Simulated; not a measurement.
# GeMo2: what a guessed cell relaxes into, part 3 of 3

The task: take a trial cell of GeMo2 to zero force and stress.

DFT PBE, scalar-relativistic, plane waves, PAW. Earlier steps stand in the parts before.

## 6. Changing settings: basis.precision f64, eigensolver.kind davidson

Contents of input.yaml:

```yaml
crystal:
  lattice:
    - [0.0, 2.9752755122, 2.9752755122]
    - [2.9752755122, 0.0, 2.9752755122]
    - [2.9752755122, 2.9752755122, 0.0]
  atoms:
    - { symbol: Ge, position: [0.0, 0.0, 0.0] }
    - { symbol: Mo, position: [0.25, 0.25, 0.25], spin: 0.38 }
    - { symbol: Mo, position: [0.75, 0.75, 0.75], spin: 0.38 }
basis:
  ecutwfc: 420
  precision: f64
kpoints:
  mp_grid: { grid: [14, 14, 14] }
hamiltonian:
  xc: pbe
scf:
  occupations: { method: gaussian, width: 0.1 }
  eigensolver: { kind: davidson }
output:
  forces: true
  eigenvalues: true
  stress: true
magnetization:
  spin_polarized: true
relax:
  adjacent_minimum: "off"
  f_tol: 0.01
  max_steps: 80
  cell: { stress_tol: 0.05 }
```

Started as:

```sh
$ dft run input.yaml --threads 1 --pin off --max-ram 2560MiB --backend cpu --events-out ev --progress --plain --runs-dir out
```

What it wrote, shortened:

```text
Warning: RAYON_NUM_THREADS=1 ignored (pool sized by the plan → 1); use --threads N
[...]
Pseudopotentials: kind: paw
Pseudopotential: Ge, paw, valence charge 14, recommended cutoff 420 eV (normal), Ge.paw
Pseudopotential: Mo, paw, valence charge 14, recommended cutoff 420 eV (normal), Mo.paw
Functional definition: PBE
[...]
Crystal: 3 atoms, lattice volume = 52.676 Å³
[...]
  cell:  # Å, volume = 52.5998 Å³
    - [1.305689083429495e-34, 2.9738434979555364, 2.9738434979555364]
    - [2.9738434979555364, 1.6977938843984133e-34, 2.9738434979555364]
    - [2.9738434979555364, 2.9738434979555364, 9.951898501749258e-37]
  atoms:
    - { symbol: Ge, position: [1.643213072371321e-35, 3.6874839196193387e-37, -1.0644536914634483e-35] }
    - { symbol: Mo, position: [0.25, 0.25, 0.25] }
    - { symbol: Mo, position: [0.7500000000000001, 0.7500000000000001, 0.7500000000000001] }
```

Wall time 78 s (1 thread of Arm Neoverse V2, shared host); peak memory 0.45 GiB.

| run | ending | energy change | pressure (GPa) | gap (eV) | abs. moment (μB) | force (eV/Å) | cycles | time |
| --- | --- | --- | --- | --- | --- | --- | --- | --- |
| step 5 | converged | 0 | 0.0 | 0.00 | 0.57 | 0.00 | - | 59 s |
| variant | converged | 0.0 meV/atom | 0.0 | 0.00 | 0.57 | 0.00 | - | 78 s |

The changed arithmetic precision and solver doesn't alter the result here (within 0.5 meV/atom).

## 7. Summary of results

The summary covers parts 1 to 3. Changes of volume or cell count from the first structure of part 1.

| quantity | value |
| --- | --- |
| symmetry at the end (tolerance 0.05 Å) | space group Fm-3m (No. 225) |
| conventional cell | a = 5.948 Å, b = 5.948 Å, c = 5.948 Å, α = 90.00°, β = 90.00°, γ = 90.00° |
| volume | 17.53 Å³/atom |
| energy over the elements | +0.61 eV/atom |
| gap on the mesh | none (metal) |
| total moment | 0.56 μB/cell |

The space group Fm-3m (No. 225) is kept, and the volume per atom shrinks by 3.0 % from the first guess. With a positive formation energy it can't be a ground state. No finished test with a distortion of lower symmetry is shown, so the end may be a saddle point. Other magnetic orders were not searched.
